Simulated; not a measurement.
# NiO2: energy over two strains, part 2 of 4

A grid of calculations on NiO₂ (P-3m1, No. 164; 3 atoms in the cell), to see where the energy is lowest and how it rises around there.

DFT LDA, scalar-relativistic, plane waves, PAW. Earlier steps stand in the parts before.

**4. Relaxing cell and atoms**

Input file input.yaml:

```yaml
crystal:
  lattice:
    - [2.7624727324, 0.0, 0.0]
    - [-1.3812363662, 2.3923715635, 0.0]
    - [0.0, 0.0, 4.204474707]
  atoms:
    - { symbol: Ni, position: [0.0, 0.0, 0.5] }
    - { symbol: O, position: [0.6666666667, 0.3333333333, 0.7187630451] }
    - { symbol: O, position: [0.3333333333, 0.6666666667, 0.2812369549] }
basis:
  ecutwfc: 520.0
kpoints:
  mp_grid: { grid: [12, 12, 6] }
hamiltonian:
  xc: lda
  pseudopotentials: { kind: paw }
scf:
  occupations: { method: gaussian, width: 0.02 }
output:
  forces: true
  stress: true
  eigenvalues: true
relax:
  adjacent_minimum: "off"
  f_tol: 0.005
  max_steps: 80
  cell: { stress_tol: 0.05 }
```

Run with:

```
dft run input.yaml --threads 1 --pin off --max-ram 2048MiB --backend cpu --events-out ev --progress --plain --runs-dir out
```

What it wrote (excerpt; [...] marks lines left out):

```text
Warning: RAYON_NUM_THREADS=1 ignored (pool sized by the plan → 1); use --threads N
[...]
Pseudopotentials: kind: paw
Pseudopotential: Ni, paw, valence charge 18, recommended cutoff 420 eV (normal), Ni.paw
Pseudopotential: O, paw, valence charge 6, recommended cutoff 420 eV (normal), O.paw
Functional definition: SPW92
[...]
Crystal: 3 atoms, lattice volume = 27.787 Å³
Basis set: ecut = 520 eV, 735 PW (Γ)
[...]
  cell:  # Å, volume = 27.8039 Å³
    - [2.7627792314318502, -9.368234536739372e-34, 1.5524055614587432e-19]
    - [-1.3813896157159251, 2.3926369994680288, -7.762027807293797e-20]
    - [2.3627563239389216e-19, -1.4258423150085078e-33, 4.206136398131222]
  atoms:
    - { symbol: Ni, position: [3.009265538105056e-35, -2.7952416979627176e-37, 0.5] }
    - { symbol: O, position: [0.6666666666666667, 0.33333333333333337, 0.7186230907228298] }
    - { symbol: O, position: [0.33333333333333337, 0.6666666666666667, 0.28137690927717] }
```

Wall time 22 s (1 thread of Arm Neoverse N1, shared host); peak memory 0.35 GiB.

Relaxation path:

| step | E - E(step 1) (eV/cell) | largest force component (eV/Å) | pressure (GPa) | volume (Å³) |
| --- | --- | --- | --- | --- |
| 1 | 0.0000 | 0.0031 | 0.05 | 27.79 |
| 2 | 0.0000 | 0.0009 | 0.02 | 27.80 |
| 3 | 0.0000 | 0.0010 | 0.02 | 27.80 |

Step 1 is the start. Step 3 repeats the geometry before it on a plane-wave basis chosen anew for that cell, so its energy need not be comparable with the rows above.

|  | before | after | change |
| --- | --- | --- | --- |
| a (Å) | 2.762 | 2.763 | 0.0 % |
| b (Å) | 2.762 | 2.763 | 0.0 % |
| c (Å) | 4.204 | 4.206 | 0.0 % |
| volume (Å³/atom) | 9.26 | 9.27 | +0.1 % |
| shortest distance (Å) | 1.841 | 1.841 | 0.0 % |
| space group (0.01 Å) | P-3m1 | P-3m1 | same |

Forces and stress were held to the start's 12 operations: a distortion of lower symmetry was not tested.

**5. Variant: xc r2scan, occupations.width 0.01, mixing.algorithm anderson, mixing.beta 0.3, ecutwfc left out**

Input file input.yaml:

```yaml
crystal:
  lattice:
    - [2.7627792314, 0.0, 0.0]
    - [-1.3813896157, 2.3926369995, 0.0]
    - [0.0, 0.0, 4.2061363981]
  atoms:
    - { symbol: Ni, position: [0.0, 0.0, 0.5] }
    - { symbol: O, position: [0.6666666667, 0.3333333333, 0.7186230907] }
    - { symbol: O, position: [0.3333333333, 0.6666666667, 0.2813769093] }
kpoints:
  mp_grid: { grid: [12, 12, 6] }
hamiltonian:
  xc: r2scan
  pseudopotentials: { kind: paw }
scf:
  occupations: { method: gaussian, width: 0.01 }
  mixing: { algorithm: anderson, beta: 0.3 }
output:
  forces: true
  eigenvalues: true
  stress: true
```

Run with:

```
dft run input.yaml --threads 1 --pin off --max-ram 2048MiB --backend cpu --events-out ev --progress --plain --runs-dir out
```

What it wrote (excerpt; [...] marks lines left out):

```text
Warning: RAYON_NUM_THREADS=1 ignored (pool sized by the plan → 1); use --threads N
[...]
[... 1 set-up line as earlier in the session ...]
Pseudopotential: Ni, paw, valence charge 18, recommended cutoff 500 eV (meta_gga), Ni.paw
Pseudopotential: O, paw, valence charge 6, recommended cutoff 500 eV (meta_gga), O.paw
Functional definition: r2SCAN
[...]
Crystal: 3 atoms, lattice volume = 27.804 Å³
[...]
  atom   3  O     -0.00000000    -0.00000000    -0.43751844
[...]
--- Stress (GPa, compression-positive) ---
        7.312652       0.000000       0.000000
        0.000000       7.312652       0.000000
        0.000000      -0.000000       8.261916
  P = ⅓ Tr σ = 7.6291 GPa (76.291 kbar)
--- Band table (eV; the first three rows and the last of 100) ---
  k-point 0: bands = ["-99.2865", "-58.2461", "-58.2461", "-57.9734", "-12.3011", "-9.4110", "2.2712", "2.8463", "2.8463", "6.2241", "6.2241", "7.7015", "7.7015", "8.1202", "8.4049", "11.4479", "11.4479", "17.9554", "21.0146"]
[...]
```

It took 14 s on 1 thread of Arm Neoverse N1, shared host; peak memory 0.41 GiB.

| run | ending | energy change | pressure (GPa) | gap (eV) | force (eV/Å) | cycles | time |
| --- | --- | --- | --- | --- | --- | --- | --- |
| step 4 | converged | - | 0.0 | 0.77 | 0.00 | - | 22 s |
| variant | converged | not comparable | 7.6 | 1.32 | 0.44 | 9 | 14 s |

Total energies don't compare across a change of functional; the pressure goes from 0.0 to 7.6 GPa, the gap on the mesh goes from 0.77 to 1.32 eV and the largest force goes from 0.00 to 0.44 eV/Å. The smearing and cutoff changed too.

**6. Reference run**

Input file input.yaml:

```yaml
crystal:
  lattice:
    - [2.7627792314, 0.0, 0.0]
    - [-1.3813896157, 2.3926369995, 0.0]
    - [0.0, 0.0, 4.2061363981]
  atoms:
    - { symbol: Ni, position: [0.0, 0.0, 0.5] }
    - { symbol: O, position: [0.6666666667, 0.3333333333, 0.7186230907] }
    - { symbol: O, position: [0.3333333333, 0.6666666667, 0.2813769093] }
basis:
  ecutwfc: 520.0
kpoints:
  mp_grid: { grid: [12, 12, 6] }
hamiltonian:
  xc: lda
  pseudopotentials: { kind: paw }
scf:
  occupations: { method: gaussian, width: 0.05 }
output:
  forces: true
  stress: true
  eigenvalues: true
  write_density: true
  write_potential: true
  elf: true
  volumetric_format: npy
```

Run with:

```
dft run input.yaml --threads 1 --pin off --max-ram 2048MiB --backend cpu --events-out ev --progress --plain --runs-dir out
```

What it wrote (excerpt; [...] marks lines left out):

```text
Warning: RAYON_NUM_THREADS=1 ignored (pool sized by the plan → 1); use --threads N
[...]
[... 4 set-up lines as earlier in the session ...]
[...]
Crystal: 3 atoms, lattice volume = 27.804 Å³
Basis set: ecut = 520 eV, 735 PW (Γ)
[...]
  atom   3  O      0.00000000    -0.00000000     0.00099733
[...]
--- Stress (GPa, compression-positive) ---
        0.030283       0.000000      -0.000000
        0.000000       0.030283       0.000000
       -0.000000      -0.000000       0.003044
  P = ⅓ Tr σ = 0.0212 GPa (0.212 kbar)
--- Band table (eV; the first three rows and the last of 100) ---
  k-point 0: bands = ["-94.6161", "-55.4906", "-55.4906", "-55.1911", "-11.0672", "-8.0198", "2.4722", "2.8998", "2.8998", "6.6522", "6.6522", "7.7157", "7.7157", "8.3986", "8.5060", "11.1908", "11.1908", "17.0755", "19.9782"]
[...]
```

Wall time 9 s (1 thread of Arm Neoverse N1, shared host); peak memory 0.33 GiB.

Density in a lattice plane of the grid's cell (edges 2.76 and 4.21 Å, at 0.000 of the third edge), which holds Ni.

Values in e/Å³, 12 rows by 8 columns:
```
 0.04  0.04  0.06  0.10  0.12  0.10  0.06  0.04
 0.09  0.10  0.15  0.26  0.34  0.26  0.15  0.10
 0.30  0.27  0.31  0.48  0.62  0.48  0.31  0.27
 2.60  1.35  0.57  0.55  0.64  0.56  0.56  1.35
21.86  8.69  1.43  0.48  0.43  0.48  1.43  8.71
60.06 22.22  2.66  0.44  0.33  0.44  2.66 22.22
21.86  8.71  1.43  0.48  0.43  0.48  1.43  8.69
 2.60  1.35  0.56  0.56  0.64  0.55  0.57  1.35
 0.30  0.27  0.31  0.48  0.62  0.48  0.31  0.27
 0.09  0.10  0.15  0.26  0.34  0.26  0.15  0.10
 0.04  0.04  0.06  0.10  0.12  0.10  0.06  0.04
 0.03  0.03  0.04  0.05  0.06  0.05  0.04  0.03
```
Columns run along the first of these edges and rows up along the second, over one cell in 8 and 12 even steps from the bottom left corner. Atoms in the plane (fractional): Ni at (0.00, 0.50).

ELF in the same plane.

Ten even steps from '0' (0.01) to '9' (0.73):
```
0000000000000000
0000122343221000
0001245676542100
1111357888753111
1111357898753111
3222247888742222
4432235676532234
6543223444322345
8754221222122457
9864321111123468
8754221222122457
6543223444322345
4432235676532234
3222247888742222
1111357898753111
1111357888753111
0001245676542100
0000122343221000
0000000000000000
0000000000000000
```
Columns run along the first of these edges and rows up along the second, over one cell in 16 and 20 even steps from the bottom left corner. Atoms in the plane (fractional): Ni at (0.00, 0.50).

Both are smooth fields of the valence electrons: close to the nuclei they are not physical.

The highest ELF values outside the cores: 0.89 beside O, off the lines to its neighbours, 0.6 Å from O; 0.83 on the O–Ni line, 0.6 Å from O.

**7. Plan of the scan**

The energy is mapped over two homogeneous strains (x along [1 0 0], y along [1 2 0], z along [0 0 1] of the conventional cell).

The axes are (1) engineering shear strain xz: 5 values from −22 to 22 %; (2) engineering shear strain yz: 5 values from −22 to 22 %.

Relaxed at each point: the atoms inside the fixed cell. Energies count from the relaxed crystal. Points are written as (first, second).

Below, 8 of the grid's runs; all are launched alike.

(Continued in part 3 of 4.)
